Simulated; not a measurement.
# CO on Cu (Copper) (111), part 3 of 4

Aim: for Cu (Copper), prepare the clean (111) slab, then find where and how strongly CO adsorbs.

DFT PBE, scalar-relativistic, plane waves, PAW.

## 5. CO at the hollow (nearest Cu) site

File input.yaml:

```yaml
crystal:
  lattice:
    - [5.133239212, 0.0, 0.0]
    - [-1.283309803, 2.2227577806, 0.0]
    - [0.0, 0.0, 26.4369083985]
  atoms:
    - { symbol: Cu, position: [0.3333333333, 0.3333333333, 0.3215201971] }
    - { symbol: Cu, position: [0.8333333333, 0.3333333333, 0.3215201971] }
    - { symbol: Cu, position: [0.6666666667, 0.6666666667, 0.4007895316] }
    - { symbol: Cu, position: [0.1666666667, 0.6666666667, 0.4007895316] }
    - { symbol: Cu, position: [0.0024316114, 0.006979771, 0.4794942065] }
    - { symbol: Cu, position: [0.5024316114, 0.006979771, 0.4794942065] }
    - { symbol: Cu, position: [0.3363679113, 0.3426018331, 0.5578719632] }
    - { symbol: Cu, position: [0.8363679113, 0.3426018331, 0.5578719632] }
    - { symbol: C, position: [0.6697012446, 0.6759351664, 0.6161238577] }
    - { symbol: O, position: [0.6697012446, 0.6759351664, 0.6596236491] }
basis:
  ecutwfc: 420
kpoints:
  mp_grid: { grid: [7, 13, 1] }
hamiltonian:
  xc: pbe
scf:
  occupations: { method: gaussian, width: 0.1 }
output:
  forces: true
  eigenvalues: true
  write_density: true
  write_potential: true
  elf: true
  volumetric_format: npy
relax:
  adjacent_minimum: "off"
  f_tol: 0.03
  max_steps: 70
  constraints: [{ sites: [0, 1, 2, 3] }]
efield:
  axis: 3
  dipole_correction: true
```

Started as:

```bash
$ dft run input.yaml --threads 2 --pin off --max-ram 5120MiB --backend cpu --events-out ev --progress --plain --runs-dir out
```

The log of the run:

```text
Warning: RAYON_NUM_THREADS=2 ignored (pool sized by the plan → 2); use --threads N
Engine: dft, x86_64-unknown-linux-gnu
Pseudopotentials: kind: paw
Pseudopotential: Cu, paw, valence charge 19, recommended cutoff 420 eV (normal), Cu.paw
Pseudopotential: C, paw, valence charge 4, recommended cutoff 420 eV (normal), C.paw
Pseudopotential: O, paw, valence charge 6, recommended cutoff 420 eV (normal), O.paw
Functional definition: PBE
  parameter kappa = 0.804
  parameter beta = 0.06672455060314922
  exchange = pbe_x(kappa = kappa, mu = beta*pi^2/3)
  correlation = pbe_c(beta = beta)
Crystal: 10 atoms, lattice volume = 301.644 Å³
Basis set: ecut = 420 eV, 5963 PW (Γ), exchange–correlation on 72×36×360 points (8 copies of the dense FFT grid, shifted against one another)
Bands: 98, of which v1, the nominal top of the filled ones, is band 81 counted from 1 (80 counted from 0)
Symmetry: 1 space group operations
Space group: P1 (ITA 1), of the structure as read, at distance tolerance 6.7e-5 Å
k-points: 46 of 91 (time reversal used)
Non-local potential: Cu, projectors of the file, l = 0: 3, l = 1: 2, l = 2: 3, l = 3: 1
Non-local potential: C, projectors of the file, l = 0: 2, l = 1: 2, l = 2: 1
Non-local potential: O, projectors of the file, l = 0: 2, l = 1: 2, l = 2: 1
PAW form: soft (Blöchl's): semilocal exchange-correlation on the pseudo side does not see the compensation charge
PAW one-centre angular grid: Cu, 590 points (default); XC on 64 Gauss nodes
PAW one-centre angular grid: C, 110 points (default); XC on 64 Gauss nodes
PAW one-centre angular grid: O, 110 points (default); XC on 64 Gauss nodes
Initial density: superposition of atomic densities (neutral atoms: chi_scale 0, normalization atom), corrected by the library's trained network
Initial wavefunctions: pseudopotential atomic-orbital guess
Functional: x = pbe(κ = 0.804, μ = 0.2195149727645171), c = pbe(β = 0.06672455060314922)
SCF iter   1: F=—  HF=-53816.463702 eV  |F-HF|=—  |Δ(HF+E_count)|=         —  Δρ=4.60e-3  dr2=4.22e-1  ethr=1.77e-3  p=-0.062 e·Å  D=-3.70e-2 V/Å  ΔV_dip=0.98 eV  dr2_dipole=9.72e-2  V_vac-E_F(+/−)=5.76/4.78 eV  ⟨swp⟩=8.2  Hψ=20693  notcnv=0  defer=201
efield: sawtooth ramp at fractional position 0.9406 (placed from the atoms, in the widest stretch of the axis that holds none; the zero of the levels goes with the place), width 0.1000; the density the first Hamiltonian is built on has a dipole p = -0.062 e·Å; the dipole correction subtracts the counter field D = -3.70e-2 V/Å, which shifts the + side's vacuum level by +0.98 eV against the − side's; the planar-averaged density in the ramp window peaks in size at 4.9e-5 e/Å³
preconditioner: auto → LDOS  [metal: Δε(μ)=0.005 eV  Ē_g=9.037 eV  σ=0.100 eV  W_gap=0.03  n_scr=60 (ndim 8)  ℏωp=21.2 eV  f_vac=0.597  D(μ)=3.29/eV (n_scr^D=10)  β→1.0]
SCF iter   2: F=—  HF=-53816.463848 eV  |F-HF|=—  |Δ(HF+E_count)|=   1.46e-4  Δρ=5.23e-3  dr2=6.16e-2  ethr=2.61e-4  p=-0.043 e·Å  D=-2.59e-2 V/Å  ΔV_dip=0.69 eV  dr2_dipole=2.40e-3  V_vac-E_F(+/−)=5.59/4.91 eV  ⟨swp⟩=2.5  Hψ=6293  notcnv=0  defer=483
SCF iter   3: F=—  HF=-53816.456133 eV  |F-HF|=—  |Δ(HF+E_count)|=   7.72e-3  Δρ=3.05e-3  dr2=2.11e-2  ethr=3.80e-5  p=-0.049 e·Å  D=-2.92e-2 V/Å  ΔV_dip=0.77 eV  dr2_dipole=2.21e-3  V_vac-E_F(+/−)=5.61/4.83 eV  ⟨swp⟩=2.0  Hψ=7870  notcnv=0  defer=483
SCF iter   4: F=—  HF=-53816.453708 eV  |F-HF|=—  |Δ(HF+E_count)|=   2.43e-3  Δρ=8.75e-4  dr2=3.89e-3  ethr=1.30e-5  p=-0.049 e·Å  D=-2.97e-2 V/Å  ΔV_dip=0.78 eV  dr2_dipole=3.53e-4  V_vac-E_F(+/−)=5.60/4.82 eV  ⟨swp⟩=2.3  Hψ=6021  notcnv=0  defer=483
SCF iter   5: F=—  HF=-53816.453450 eV  |F-HF|=—  |Δ(HF+E_count)|=   2.58e-4  Δρ=3.09e-4  dr2=4.78e-4  ethr=2.40e-6  p=-0.049 e·Å  D=-2.92e-2 V/Å  ΔV_dip=0.77 eV  dr2_dipole=5.68e-5  V_vac-E_F(+/−)=5.60/4.83 eV  ⟨swp⟩=2.0  Hψ=5993  notcnv=0  defer=482
SCF iter   6: F=—  HF=-53816.453470 eV  |F-HF|=—  |Δ(HF+E_count)|=   2.04e-5  Δρ=1.14e-4  dr2=7.02e-5  ethr=2.95e-7  p=-0.048 e·Å  D=-2.90e-2 V/Å  ΔV_dip=0.77 eV  dr2_dipole=9.65e-6  V_vac-E_F(+/−)=5.60/4.83 eV  ⟨swp⟩=2.0  Hψ=6142  notcnv=0  defer=481
SCF iter   7: F=-53816.453533 eV  HF=-53816.453527 eV  |F-HF|=5.98e-6  |Δ(HF+E_count)|=   5.69e-5  Δρ=6.48e-5  dr2=1.21e-5  ethr=1.39e-8  p=-0.048 e·Å  D=-2.90e-2 V/Å  ΔV_dip=0.77 eV  dr2_dipole=1.87e-7  V_vac-E_F(+/−)=5.60/4.84 eV  ⟨swp⟩=24.6  Hψ=53511  notcnv=0
SCF 1 converged in 7 iterations: F = -53816.453533 eV  dr2 = 1.21e-5
relax step   1: F+E_penalty+E_count = -53816.45353298 eV  Δ(F+E_penalty+E_count) = +0.000e0 eV  max|allowed force component| = 1.944e0 eV/Å  Δτ_max = 0.0000 Å  (7 SCF iters, dr2 threshold 2.25e-5 eV, accepted)
[... from here on, the SCF cycles and remarks between the steps are left out ...]
relax step   2: F+E_penalty+E_count = -53816.48990263 eV  Δ(F+E_penalty+E_count) = -3.637e-2 eV  max|allowed force component| = 7.282e-1 eV/Å  Δτ_max = 0.0495 Å  (6 SCF iters, dr2 threshold 1.00e-4 eV, accepted)
relax step   3: F+E_penalty+E_count = -53816.52426651 eV  Δ(F+E_penalty+E_count) = -3.436e-2 eV  max|allowed force component| = 5.858e-1 eV/Å  Δτ_max = 0.1399 Å  (9 SCF iters, dr2 threshold 3.31e-5 eV, accepted)
relax step   4: F+E_penalty+E_count = -53816.53199106 eV  Δ(F+E_penalty+E_count) = -7.725e-3 eV  max|allowed force component| = 1.533e-1 eV/Å  Δτ_max = 0.0413 Å  (6 SCF iters, dr2 threshold 4.81e-5 eV, accepted)
relax step   5: F+E_penalty+E_count = -53816.53137907 eV  Δ(F+E_penalty+E_count) = +6.120e-4 eV  max|allowed force component| = 4.632e-2 eV/Å  Δτ_max = 0.0357 Å  (7 SCF iters, dr2 threshold 1.61e-6 eV, rejected (line search))
relax step   6: F+E_penalty+E_count = -53816.53323359 eV  Δ(F+E_penalty+E_count) = -1.243e-3 eV  max|allowed force component| = 3.171e-2 eV/Å  Δτ_max = 0.0172 Å  (9 SCF iters, accepted)
relax step   7: F+E_penalty+E_count = -53816.53340467 eV  Δ(F+E_penalty+E_count) = -1.711e-4 eV  max|allowed force component| = 1.089e-2 eV/Å  Δτ_max = 0.0153 Å  (9 SCF iters, accepted)
WARN: The output density's exchange-correlation potential varies sharply where the density is thin. Do not read a vacuum level from v_tot or v_xc, or from such a field of the output density. On a cell that repeats whose density bears no net charge and no dipole along the vacuum's axis use v_es (v_loc + v_h of the components); under efield.dipole_correction with no amplitude use v_es + v_field, which holds any external_charges[].barrier, or the levels of the report's work_function block, which leave it out; under a non-zero efield.amplitude the vacuum is tilted and has no level; on a cell that repeats and bears such a dipole with no correction it is tilted too, and efield.dipole_correction with no amplitude gives each side of its ramp a level where efield: is served; in a cell that repeats whose density bears a net charge (total_charge, or a fill off its count) it is curved and has none; of a slab under crystal.periodic whose density bears no net charge use v_es, which has a level on each side, short of where the two are joined; of another it falls or rises all the way out and has none; of a slab beside external_charges read slab_vacuum_level instead, which it has where they leave it neutral. The grid or the basis barely resolves most such structure, and the values can differ between equally converged runs; as a rule a tighter scf.convergence.dr2_threshold does not remove it. Where the density itself ripples (under the LDA too) a higher basis.ecutwfc lessens it. The files hold the spikes' plane waves up to the density's cutoff. Files: v_tot_of_output_density and the like, and their columns of v_z.tsv (output.write_potential); v_xc_of_output_density and the like, and their columns of v_comp_z.tsv (output.write_potential_components). Measured: with its Gaussian average of σ = 0.25 Å subtracted twice, the exchange-correlation potential is over 0.1 eV at 241 of the grid points where the equally averaged density (valence and model cores) is under 1e-3 e/Å³, and 0.684 eV at the most among them, at an averaged density of 8.1e-4 e/Å³. The input density's (outcome.potential() and, of a run that writes arrays, v_tot and v_xc) is over 0.1 eV, so measured, at 249 points of its own thin density, 0.685 eV at the most. See output.write_potential in the manual, Limitations
SCF converged after 9 iterations
Free energy (F): -53816.533405 eV
Harris-Foulkes:  -53816.533405 eV  (|F-HF|=2.04e-8)
Internal energy: -53816.517895 eV  (E = F + TS)
E sigma→0 (E₀):  -53816.525650 eV
Entropy (-TS):   -0.015510 eV (-1.551 meV/atom)
Fermi energy:    2.342599 eV
Dipole field:    D = -0.039033 V/Å  (p = -0.065067 e·Å, saw-weighted, corrected)
Work function:   Φ+ = 5.8686 eV   Φ− = 4.8367 eV
Levels:          The Fermi level and band energies are counted from a zero that moves with the ramp; work functions are not
--- Per-component energies (eV) ---
  E_band       = -5152.903578
  E_kinetic    = 2655.754735
  E_local      = -429619.250740  (includes V_loc(G=0)·N_el)
  E_nonlocal   = 3199.802359
  E_hartree    = 211675.792075
  E_xc         = -832.222448
  E_vxc        = -1069.887842  (∫ρ·V_xc dr)
  E_paw        = -13564.273489  (= ΣΔE_a)
  E_vpaw       = -3664.652221  (= ΣTr[D̂ρ^β])
  E_aug_tail   = 0.004509  (compensation charges beyond the density's cutoff)
  E_efield     = 0.001270  (sawtooth field / dipole correction)
  E_vefield    = -6.270367  (∫n·V_field dr)
  E_ewald      = 172667.873835
  E_smearing   = -0.015510  (= −TS)
  E_closure    = 0.000000  (closes the sum)
  Σ components = -53816.533405   (vs F -53816.533405, Δ=0.00e0)
--- Forces (eV/Å), atoms counted from 1 ---
  atom   1  Cu     0.02894129     0.01499106     0.01442769
  atom   2  Cu    -0.01927470    -0.01029073     0.04878970
  atom   3  Cu     0.03225903     0.01593821    -0.09454745
  atom   4  Cu    -0.04169785    -0.01988516     0.03076067
  atom   5  Cu    -0.00299032    -0.00107456    -0.00140797
  atom   6  Cu    -0.00067240    -0.00046319     0.00754482
  atom   7  Cu     0.00624870     0.00248231    -0.00874059
  atom   8  Cu     0.00242720    -0.00002250     0.00213741
  atom   9  C     -0.01088759    -0.00414034     0.00826378
  atom  10  O      0.00562671     0.00246412    -0.00723946
  max |Σ_I F_I| component: 1.99e-5 eV/Å
--- Band table (eV; the first three rows and the last of 46) ---
  k-point 0: bands = ["-111.0245", "-110.4485", "-110.2480", "-110.2391", "-110.2181", "-110.2133", "-109.9518", "-109.9430", "-68.4941", "-68.3723", "-68.2843", "-67.9156", "-67.7821", "-67.7436", "-67.6545", "-67.6476", "-67.6318", "-67.5992", "-67.5971", "-67.5898", "-67.5834", "-67.5719", "-67.5660", "-67.5628", "-67.5587", "-67.5559", "-67.3939", "-67.3360", "-67.3175", "-67.3141", "-67.2660", "-67.2576", "-21.3711", "-8.9759", "-6.4932", "-5.5954", "-4.7847", "-4.6741", "-3.1700", "-2.6969", "-2.4556", "-2.4479", "-2.4201", "-2.1870", "-1.9683", "-1.8485", "-1.5823", "-1.1680", "-1.0663", "-1.0383", "-0.9715", "-0.7824", "-0.7655", "-0.6876", "-0.6722", "-0.6187", "-0.6013", "-0.5985", "-0.5761", "-0.4002", "-0.3978", "-0.3264", "-0.3169", "-0.2286", "-0.1157", "-0.0983", "0.1659", "0.1763", "0.2408", "0.2563", "0.3073", "0.4159", "0.4566", "0.6176", "0.6480", "0.7139", "0.7184", "0.7361", "0.7998", "0.9994", "1.4989", "1.7905", "2.5943", "3.2525", "3.6698", "3.7771", "6.2069", "6.5993", "7.0061", "7.2180", "7.2731", "7.8949", "8.1037", "8.3683", "9.2772", "9.6313", "10.0838", "10.5229"]
[... 3 lines left out ...]
--- Relaxed structure (7 steps of the walk, 6 accepted, 0 SCFs on fresh bases) ---
  F+E_penalty+E_count = -53816.53340467 eV   max|allowed force component| = 1.089e-2 eV/Å
  atoms:
    - { symbol: Cu, position: [0.3333333332999999, 0.3333333333, 0.3215201971] }
    - { symbol: Cu, position: [0.8333333333, 0.3333333333, 0.3215201971] }
    - { symbol: Cu, position: [0.6666666666999999, 0.6666666667, 0.40078953159999997] }
    - { symbol: Cu, position: [0.1666666667, 0.6666666667, 0.40078953159999997] }
    - { symbol: Cu, position: [-0.0030816320698609095, -8.347378249906582e-5, 0.4811288781798653] }
    - { symbol: Cu, position: [0.5013840596482018, 0.0034003377423256005, 0.47867762739966285] }
    - { symbol: Cu, position: [0.3382465571120593, 0.3386847188527807, 0.557853498628484] }
    - { symbol: Cu, position: [0.8405559069590081, 0.34151932465171586, 0.5630912033387074] }
    - { symbol: C, position: [0.6658556202444817, 0.6655264929599692, 0.614908391940664] }
    - { symbol: O, position: [0.6281959418220667, 0.6282922465871303, 0.6586742575617451] }
```

Wall time 16 min (2 threads of Intel Xeon at 2.50GHz (Skylake/Cascade Lake), shared host); peak memory 1.3 GiB.

Step by step:

```
step  E - E(step 1) (eV/cell)  largest force component (eV/Å)
   1                   0.0000                          1.9444
   2                  -0.0364                          0.7282
   3                  -0.0707                          0.5858
   4                  -0.0785                          0.1533
   5                  -0.0778                          0.0463
   6                  -0.0797                          0.0317
   7                  -0.0799                          0.0109
```

Step 1 is the start. Step 5 was tried and not accepted.

From the log: work function 5.87 eV (top face), 4.84 eV (bottom face); dipole along +c -0.065 e·Å per cell.

Plane-averaged electrostatic potential energy of an electron across the slab, counted from the Fermi level:

z (Å), V (eV) and a bar:
```
     2.64       4.84 #############################
     2.94       4.84 #############################
     3.52       4.84 #############################
     3.82       4.84 #############################
     4.41       4.84 #############################
     4.70       4.83 #############################
     5.29       4.82 #############################
     5.58       4.81 #############################
     5.87       4.79 #############################
     6.46       4.61 ############################
     6.76       4.35 ############################
     7.34       2.66 ##########################
     7.64      -0.08 ######################
     8.22     -14.66 ###
     8.52     -17.10 
     8.81     -13.94 ####
     9.40      -0.49 ######################
     9.69      -0.57 ######################
    10.28     -14.14 ####
    10.57     -17.30 
    11.16      -7.57 #############
    11.46      -0.99 #####################
    11.75      -0.30 ######################
    12.34     -13.30 #####
    12.63     -17.14 
    13.22      -8.59 ###########
    13.51      -1.50 ####################
    14.10      -3.84 #################
    14.39     -11.75 #######
    14.69     -17.00 
    15.27     -11.30 ########
    15.57      -4.26 #################
    16.16      -4.93 ################
    16.45      -3.76 ##################
    17.04      -0.52 ######################
    17.33      -1.52 ####################
    17.62      -0.21 ######################
    18.21       5.21 #############################
    18.51       5.66 ##############################
    19.09       5.85 ##############################
    19.39       5.86 ##############################
    19.97       5.87 ##############################
    20.27       5.87 ##############################
    20.56       5.87 ##############################
    21.15       5.87 ##############################
    21.44       5.87 ##############################
    22.03       5.87 ##############################
    22.32       5.87 ##############################
    22.91       5.87 ##############################
    23.21       5.87 ##############################
```

Density in a lattice plane of the grid's cell (edges 5.13 and 26.44 Å, at 0.628 of the third edge), which holds Cu and C and O.

Ten even steps from '0' (0.00 e/Å³) to '9' (52.76 e/Å³):
```
000000
000000
000000
000000
000000
000000
000010
000000
000000
000000
000000
090090
000000
000000
000000
000000
000000
000000
000000
000000
```
Columns run along the first of these edges and rows up along the second, over one cell in 6 and 20 even steps from the bottom left corner. Atoms in the plane (fractional): Cu at (0.67, 0.40), Cu at (0.17, 0.40), C at (0.67, 0.61), O at (0.63, 0.66).

ELF in the same plane.

Ten even steps from '0' (0.00) to '9' (0.87):
```
000000
000000
000000
000000
000000
000572
000864
221785
132222
222221
232232
291292
232222
131131
111111
000000
000000
000000
000000
000000
```
Columns run along the first of these edges and rows up along the second, over one cell in 6 and 20 even steps from the bottom left corner. Atoms in the plane (fractional): Cu at (0.67, 0.40), Cu at (0.17, 0.40), C at (0.67, 0.61), O at (0.63, 0.66).

Both are smooth fields of the valence electrons: close to the nuclei they are not physical.

Outside the cores ELF peaks at 0.90 beside O, off the lines to its neighbours, 0.6 Å from O; 0.87 beside C, off the lines to its neighbours, 0.6 Å from C; 0.83 between the atoms, 0.6 Å from O.

[end of part 3 of 4]
